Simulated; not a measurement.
# CH₆InNSe: inputs that go wrong

7 inputs were typed for CH₆InNSe. Each is run as it stands; the log then has to tell whether the result can be used.

Program: an electronic-structure code, Gaussian basis. Level of theory: the settings change from run to run. These are calculated values, not measurements.

## (1) The geometry

The geometry comes from an earlier relaxation with PBE0-D4 in a triple-zeta def2 set; it is a stationary point, not always the lowest conformer. In takes a core potential in def2 sets; no spin-orbit term is included.

SMILES `[NH2][InH][CH2][SeH]`, 10 atoms, charge 0, spin multiplicity 1.

Atoms are counted from 1 here; the program's logs count them from 0.

Bond lengths: N1–In2 2.013 Å, N1–H5 1.006 Å, N1–H6 1.007 Å, In2–C3 2.150 Å, In2–H7 1.708 Å, C3–Se4 1.965 Å, C3–H8 1.088 Å, C3–H9 1.090 Å, Se4–H10 1.471 Å. Angles: In2–N1–H5 123.9°, In2–N1–H6 123.6°, H5–N1–H6 111.0°, N1–In2–C3 111.7°, N1–In2–H7 118.4°, C3–In2–H7 129.5°, In2–C3–Se4 105.0°, In2–C3–H8 116.2°, In2–C3–H9 111.7°, Se4–C3–H8 109.7°, Se4–C3–H9 104.5°, H8–C3–H9 109.0°, C3–Se4–H10 96.3°.

## (2) Attempt 1

Input file in.yaml:

```yaml
crystal:
  periodic: [false, false, false]
  atoms:
    - {symbol: N, position_ang: [-1.870588, -0.416067, 0.409192]}
    - {symbol: In, position_ang: [-0.497382, 0.975527, -0.072354]}
    - {symbol: C, position_ang: [1.303524, 0.083679, -0.836209]}
    - {symbol: Se, position_ang: [2.278430, -0.536404, 0.752645]}
    - {symbol: H, position_ang: [-2.778356, -0.201037, 0.786464]}
    - {symbol: H, position_ang: [-1.827386, -1.372120, 0.097393]}
    - {symbol: H, position_ang: [-0.816040, 2.604254, 0.330403]}
    - {symbol: H, position_ang: [1.173614, -0.742784, -1.531630]}
    - {symbol: H, position_ang: [1.961464, 0.826409, -1.286477]}
    - {symbol: H, position_ang: [1.155819, -1.272658, 1.353472]}
basis:
  gaussian: {orbitals: x2c-TZVPPall, fitting: {mean_field: cc-pVTZ-jkfit}}
hamiltonian: {xc: {name: CAM-B3LYP}}
output: {forces: true}
```

Launch:

```console
> dft run in.yaml --threads 4 --pin off --events-out ev --progress --plain --max-ram 10444MiB
```

Log:

```text
Functional definition: CAM-B3LYP
  name "CAM-B3LYP"
  cite "Yanai, Tew & Handy, Chem. Phys. Lett. 393, 51 (2004) doi:10.1016/j.cplett.2004.06.011"
  cite "Iikura, Tsuneda, Yanai & Hirao, J. Chem. Phys. 115, 3540 (2001) doi:10.1063/1.1383587"
  cite "Becke, Phys. Rev. A 38, 3098 (1988) doi:10.1103/PhysRevA.38.3098"
  cite "Lee, Yang & Parr, Phys. Rev. B 37, 785 (1988) doi:10.1103/PhysRevB.37.785"
  cite "Vosko, Wilk & Nusair, Can. J. Phys. 58, 1200 (1980) doi:10.1139/p80-159"
  parameter alpha = 0.19
  parameter beta = 0.46
  parameter omega = 0.33/bohr
  parameter ac = 0.81
  # Exact exchange under (alpha + beta erf(omega r))/r, Becke's under what is left of 1/r.
  exchange = (1 - alpha - beta)*b88_x + beta*b88_x_sr(omega) + alpha*exact_x + beta*exact_x_lr(omega)
  correlation = (1 - ac)*vwn5_c + ac*lyp_c
Error: <dir> the basis set cc-pVTZ-JKFIT has no functions for In
```

It took 0.15 s on 4 threads of Intel Xeon Platinum 8488C, shared host.

Diagnosis: The program refused the input. The fitting set named has no entry for an element of this molecule. Cure: leave the fitting key out, or name a set that covers all elements and suits the basis.

## (3) Attempt 2

Input file in.yaml:

```yaml
crystal:
  periodic: [false, false, false]
  atoms:
    - {symbol: N, position_ang: [-1.834251, -0.605833, 0.355723]}
    - {symbol: In, position_ang: [-0.280158, 1.070378, -0.008655]}
    - {symbol: C, position_ang: [1.393926, 0.098963, -0.769060]}
    - {symbol: Se, position_ang: [2.325593, -0.691185, 0.445979]}
    - {symbol: H, position_ang: [-2.894674, -0.085249, 0.658155]}
    - {symbol: H, position_ang: [-1.939810, -1.311371, 0.070788]}
    - {symbol: H, position_ang: [-0.860752, 2.622474, 0.402598]}
    - {symbol: H, position_ang: [1.262787, -0.590521, -1.429201]}
    - {symbol: H, position_ang: [1.779806, 1.047847, -1.544296]}
    - {symbol: H, position_ang: [1.438313, -1.197606, 1.329471]}
basis:
  gaussian: {orbitals: def2-SVP, fitting: {mean_field: cc-pVTZ-jkfit}, point_charges: [{charge: -1.00, position_ang: [4.928, 0.095, -0.770]}]}
hamiltonian: {xc: {name: revPBE}, dispersion: d4}
output: {forces: true}
```

Launched as before.

Log:

```text
Functional definition: revPBE
  name "revPBE"
  cite "Zhang & Yang, Phys. Rev. Lett. 80, 890 (1998) doi:10.1103/PhysRevLett.80.890"
  cite "Perdew, Burke & Ernzerhof, Phys. Rev. Lett. 77, 3865 (1996) doi:10.1103/PhysRevLett.77.3865"
  parameter kappa = 1.245
  parameter beta = 0.06672455060314922
  exchange = pbe_x(kappa = kappa, mu = beta*pi^2/3)
  correlation = pbe_c(beta = beta)
Error: <dir> the basis set cc-pVTZ-JKFIT has no functions for In
```

Wall time 0.05 s (4 threads of Intel Xeon Platinum 8488C, shared host).

**Diagnosis.** Refused before any calculation. The fitting set named has no entry for an element of this molecule. Cure: leave the fitting key out, or name a set that covers all elements and suits the basis. Its coordinates are also moved off the relaxed structure.

## (4) Attempt 3

Input file in.yaml:

```yaml
crystal:
  periodic: [false, false, false]
  atoms:
    - {symbol: N, position_ang: [-1.870588, -0.416067, 0.409192]}
    - {symbol: In, position_ang: [-0.497382, 0.975527, -0.072354]}
    - {symbol: C, position_ang: [1.303524, 0.083679, -0.836209]}
    - {symbol: Se, position_ang: [2.278430, -0.536404, 0.752645]}
    - {symbol: H, position_ang: [-2.778356, -0.201037, 0.786464]}
    - {symbol: H, position_ang: [-1.827386, -1.372120, 0.097393]}
    - {symbol: H, position_ang: [-0.816040, 2.604254, 0.330403]}
    - {symbol: H, position_ang: [1.173614, -0.742784, -1.531630]}
    - {symbol: H, position_ang: [1.961464, 0.826409, -1.286477]}
    - {symbol: H, position_ang: [1.155819, -1.272658, 1.353472]}
basis:
  gaussian: {orbitals: STO-3G, fitting: {mean_field: cc-pVTZ-jkfit}, final_grid: {core_spheres: 5, valence_spheres: 4, degree: 11}}
hamiltonian: {xc: {name: HSE06}}
correlation: {method: rpa}
accuracy: high
```

Launched as before.

Log:

```text
Functional definition: HSE06
  name "HSE06"
  cite "Heyd, Scuseria & Ernzerhof, J. Chem. Phys. 118, 8207 (2003) doi:10.1063/1.1564060"
  cite "Krukau, Vydrov, Izmaylov & Scuseria, J. Chem. Phys. 125, 224106 (2006) doi:10.1063/1.2404663"
  cite "Heyd & Scuseria, J. Chem. Phys. 120, 7274 (2004) doi:10.1063/1.1668634"
  cite "Ernzerhof & Perdew, J. Chem. Phys. 109, 3313 (1998) doi:10.1063/1.476928"
  cite "Perdew, Burke & Ernzerhof, Phys. Rev. Lett. 77, 3865 (1996) doi:10.1103/PhysRevLett.77.3865"
  parent pbe
  parameter a = 0.25
  parameter omega = 0.11/bohr
  # The whole range is PBE's own exchange, as in plane waves. The composition of these papers is wPBEh.
  exchange = pbe_x - a*pbe_x_sr(omega) + a*exact_x_sr(omega)
  correlation = pbe_c
Error: <dir> the basis set cc-pVTZ-JKFIT has no functions for In
```

Run time: 0.1 s. Hardware: 4 threads of Intel Xeon Platinum 8488C, shared host.

What is wrong: The program refused the input. The fitting set named has no entry for an element of this molecule. Cure: leave the fitting key out, or name a set that covers all elements and suits the basis.

## (5) Attempt 4

Input file in.yaml:

```yaml
crystal:
  periodic: [false, false, false]
  atoms:
    - {symbol: N, position_ang: [-1.870588, -0.416067, 0.409192]}
    - {symbol: In, position_ang: [-0.497382, 0.975527, -0.072354]}
    - {symbol: C, position_ang: [1.303524, 0.083679, -0.836209]}
    - {symbol: Se, position_ang: [2.278430, -0.536404, 0.752645]}
    - {symbol: H, position_ang: [-2.778356, -0.201037, 0.786464]}
    - {symbol: H, position_ang: [-1.827386, -1.372120, 0.097393]}
    - {symbol: H, position_ang: [-0.816040, 2.604254, 0.330403]}
    - {symbol: H, position_ang: [1.173614, -0.742784, -1.531630]}
    - {symbol: H, position_ang: [1.961464, 0.826409, -1.286477]}
    - {symbol: H, position_ang: [1.155819, -1.272658, 1.353472]}
basis:
  gaussian: {orbitals: x2c-TZVPPall, fitting: {mean_field: cc-pVTZ-jkfit}, point_charges: [{charge: 1.00, position_ang: [5.477, 0.358, 0.597]}]}
hamiltonian: {xc: {name: r2SCAN0}, dispersion: d3bj}
output: {forces: true}
```

Same command.

Log:

```text
Warning: the engine holds no damping parameters fitted to this dispersion correction and functional, so the run takes those fitted to r2scan0 beside the three-body term, which d3bj leaves out (hamiltonian.dispersion, under Limitations)
Functional definition: r2SCAN0
  name "r2SCAN0"
  cite "Bursch, Neugebauer, Ehlert & Grimme, J. Chem. Phys. 156, 134105 (2022) doi:10.1063/5.0086040"
  cite "Furness, Kaplan, Ning, Perdew & Sun, J. Phys. Chem. Lett. 11, 8208 (2020) doi:10.1021/acs.jpclett.0c02405"
  cite "Furness, Kaplan, Ning, Perdew & Sun, J. Phys. Chem. Lett. 11, 9248 (2020) doi:10.1021/acs.jpclett.0c03077"
  parent r2scan
  parameter a = 0.25
  parameter k0 = 0.174
  parameter k1 = 0.065
  parameter a1 = 4.9479
  exchange = (1 - a)*r2scan_x(k0 = k0, k1 = k1, a1 = a1) + a*exact_x
  correlation = r2scan_c
Error: <dir> the basis set cc-pVTZ-JKFIT has no functions for In
```

It took 0.2 s on 4 threads of Intel Xeon Platinum 8488C, shared host.

What is wrong: Refused before any calculation. The fitting set named has no entry for an element of this molecule. Cure: leave the fitting key out, or name a set that covers all elements and suits the basis.

## (6) Attempt 5

Input file in.yaml:

```yaml
crystal:
  periodic: [false, false, false]
  atoms:
    - {symbol: N, position_ang: [-3.534900, -0.786252, 0.773262]}
    - {symbol: In, position_ang: [-0.939915, 1.843480, -0.136730]}
    - {symbol: C, position_ang: [2.463304, 0.158131, -1.580207]}
    - {symbol: Se, position_ang: [4.305611, -1.013657, 1.422293]}
    - {symbol: H, position_ang: [-5.250335, -0.379905, 1.486202]}
    - {symbol: H, position_ang: [-3.453261, -2.592932, 0.184045]}
    - {symbol: H, position_ang: [-1.542093, 4.921329, 0.624371]}
    - {symbol: H, position_ang: [2.217809, -1.403660, -2.894363]}
    - {symbol: H, position_ang: [3.706630, 1.561687, -2.431090]}
    - {symbol: H, position_ang: [2.184183, -2.404975, 2.557692]}
basis:
  gaussian: {orbitals: STO-3G}
hamiltonian: {xc: {name: B3LYP}, dispersion: d4}
output: {forces: true}
```

Same command.

Log, shortened:

```text
Functional definition: B3LYP
  name "B3LYP"
  cite "Stephens, Devlin, Chabalowski & Frisch, J. Phys. Chem. 98, 11623 (1994) doi:10.1021/j100096a001"
  cite "Becke, Phys. Rev. A 38, 3098 (1988) doi:10.1103/PhysRevA.38.3098"
  cite "Lee, Yang & Parr, Phys. Rev. B 37, 785 (1988) doi:10.1103/PhysRevB.37.785"
  cite "Vosko, Wilk & Nusair, Can. J. Phys. 58, 1200 (1980) doi:10.1139/p80-159"
[...]
728 factors; integrals over basis functions are off by at most 5.8e-5 eV
[...]
mean field -221868.72296081 eV, -8153.5251807878 hartree, gradient 1.0e-6 eV, S^2 0.000000; 5 other end points of the search recorded, 0 dependent functions left out
[...]
reference -221868.72331644 eV, -8153.5251938571 hartree; 51, 51 occupied and 10, 10 virtual orbitals, 728 factors
Total energy: -221868.96495669 eV, -8153.5340739727 hartree
Atom 0 at    -3.534900    -0.786252     0.773262 Å, force    -3.424993    -3.033550     0.389942 eV/Å
Atom 1 at    -0.939915     1.843480    -0.136730 Å, force    -0.394314     1.213592     0.380026 eV/Å
Atom 2 at     2.463304     0.158131    -1.580207 Å, force     1.841941    -0.332197    -3.681681 eV/Å
Atom 3 at     4.305611    -1.013657     1.422293 Å, force    -2.586236    -1.317258     0.742175 eV/Å
Atom 4 at    -5.250335    -0.379905     1.486202 Å, force     4.395017    -1.441728    -2.058242 eV/Å
Atom 5 at    -3.453261    -2.592932     0.184045 Å, force    -0.638717     4.770794     1.611144 eV/Å
Atom 6 at    -1.542093     4.921329     0.624371 Å, force     0.325102    -1.639799    -0.393512 eV/Å
Atom 7 at     2.217809    -1.403660    -2.894363 Å, force     0.785118     3.495732     2.662507 eV/Å
Atom 8 at     3.706630     1.561687    -2.431090 Å, force    -2.593783    -3.230908     1.590702 eV/Å
Atom 9 at     2.184183    -2.404975     2.557692 Å, force     2.290865     1.515322    -1.243062 eV/Å
Dipole moment:    -0.715048     0.666307    -0.353126 e Å
```

Run time: 6 s. Hardware: 4 threads of Intel Xeon Platinum 8488C, shared host.

What is wrong: It ended without an error, which proves nothing about the input. The coordinates are in bohr but typed as ångström. The shortest distance is 1.90 Å (N1–H5), against 1.01 Å in the relaxed molecule. Its energy is no property of the relaxed molecule. Fix: take the coordinates from the file in ångström.

## (7) Attempt 6

Input file in.yaml:

```yaml
crystal:
  periodic: [false, false, false]
  atoms:
    - {symbol: N, position_ang: [-2.338234, -0.520083, 0.511491]}
    - {symbol: In, position_ang: [-0.621727, 1.219409, -0.090443]}
    - {symbol: C, position_ang: [1.629405, 0.104599, -1.045262]}
    - {symbol: Se, position_ang: [2.848038, -0.670505, 0.940806]}
    - {symbol: H, position_ang: [-3.472945, -0.251296, 0.983080]}
    - {symbol: H, position_ang: [-2.284233, -1.715150, 0.121741]}
    - {symbol: H, position_ang: [-1.020050, 3.255317, 0.413003]}
    - {symbol: H, position_ang: [1.467017, -0.928480, -1.914538]}
    - {symbol: H, position_ang: [2.451829, 1.033011, -1.608096]}
    - {symbol: H, position_ang: [1.444774, -1.590822, 1.691840]}
basis:
  gaussian: {orbitals: def2-TZVP}
hamiltonian: {xc: {name: CCSD(T)}, dispersion: d3bjatm, pseudopotentials: {relativity: none}}
output: {forces: true}
```

The command is unchanged.

Log:

```text
Error: YAML parse error: error: line 16 column 19: hamiltonian.xc: no functional is named "CCSD(T)"; the names, which are not case-sensitive, are SVWN5, SPW92, PBE, PBE0, PBEsol, revPBE, revPBE0, RPBE, rPW86-PBE, HSE06, wPBEh, LC-wPBE, HISS, HF, BLYP, B3LYP, B3LYP5, BHLYP, CAM-B3LYP, r2SCAN, r2SCANh, r2SCAN0, r2SCAN50, B97, wB97, wB97X, wB97X-V, B97M-V, wB97M-V, B2PLYP, B2GP-PLYP, PBE0-DH, PBE-QIDH
  --> <input>:16:19
   |
14 | basis:
15 |   gaussian: {orbitals: def2-TZVP}
16 | hamiltonian: {xc: {name: CCSD(T)}, dispersion: d3bjatm, pseudopotentials: {relativi…
   |                   ^ hamiltonian.xc: no functional is named "CCSD(T)"; the names, which are not case-sensitive, are SVWN5, SPW92, PBE, PBE0, PBEsol, revPBE, revPBE0, RPBE, rPW86-PBE, HSE06, wPBEh, LC-wPBE, HISS, HF, BLYP, B3LYP, B3LYP5, BHLYP, CAM-B3LYP, r2SCAN, r2SCANh, r2SCAN0, r2SCAN50, B97, wB97, wB97X, wB97X-V, B97M-V, wB97M-V, B2PLYP, B2GP-PLYP, PBE0-DH, PBE-QIDH
17 | output: {forces: true}
   |
```

Run time: 0.05 s. Hardware: 4 threads of Intel Xeon Platinum 8488C, shared host.

Diagnosis: The program refused the input. The method's name isn't one that the program takes here. Its coordinates are also moved off the relaxed structure (shortest distance 1.26 Å, against 1.01 Å), and have to be restored too. Fix: set xc to hf, put the coupled-cluster method under correlation, and drop any dispersion key.

## (8) Attempt 7

Input file in.yaml:

```yaml
crystal:
  periodic: [false, false, false]
  atoms:
    - {symbol: N, position_ang: [-1.870588, -0.416067, 0.409192]}
    - {symbol: In, position_ang: [-0.497382, 0.975527, -0.072354]}
    - {symbol: C, position_ang: [1.303524, 0.083679, -0.836209]}
    - {symbol: Se, position_ang: [2.278430, -0.536404, 0.752645]}
    - {symbol: H, position_ang: [-2.778356, -0.201037, 0.786464]}
    - {symbol: H, position_ang: [-1.827386, -1.372120, 0.097393]}
    - {symbol: H, position_ang: [-0.816040, 2.604254, 0.330403]}
    - {symbol: H, position_ang: [1.173614, -0.742784, -1.531630]}
    - {symbol: H, position_ang: [1.961464, 0.826409, -1.286477]}
    - {symbol: H, position_ang: [1.155819, -1.272658, 1.353472]}
basis:
  gaussian: {orbitals: def2-mTZVPP}
magnetization: {spin_polarized: true, initial_magnetization: 1}
hamiltonian: {xc: {name: wB97X}}
output: {forces: true}
```

The command is unchanged.

Log:

```text
Error: a molecule whose nuclei and cores have a total charge of 74 cannot have a net charge of 0 together with 1 unpaired electrons
```

Run time: 0.05 s. Hardware: 4 threads of Intel Xeon Platinum 8488C, shared host.

**Diagnosis.** The program refused the input. The number of unpaired electrons doesn't fit the electron count. To mend it, make charge and initial_magnetization agree: an even electron count takes an even number of unpaired electrons.

## (9) Summary

```
attempt                   level      ended                                                               cause    time
      1  CAM-B3LYP/x2c-TZVPPall    refused  the fitting set named has no entry for an element of this molecule  0.15 s
      2         revPBE/def2-SVP    refused  the fitting set named has no entry for an element of this molecule  0.05 s
      3              RPA/STO-3G    refused  the fitting set named has no entry for an element of this molecule   0.1 s
      4    r2SCAN0/x2c-TZVPPall    refused  the fitting set named has no entry for an element of this molecule   0.2 s
      5            B3LYP/STO-3G  converged                   the coordinates are in bohr but typed as ångström     6 s
      6       CCSD(T)/def2-TZVP    refused             the method's name isn't one that the program takes here  0.05 s
      7       wB97X/def2-mTZVPP    refused     the number of unpaired electrons doesn't fit the electron count  0.05 s
```

**Reading.** 6 refused, 1 converged. A refusal costs next to no computing time. The dangerous case is the input that converges on a wrong geometry, charge, spin, basis or grid: often only a look at the input shows it.
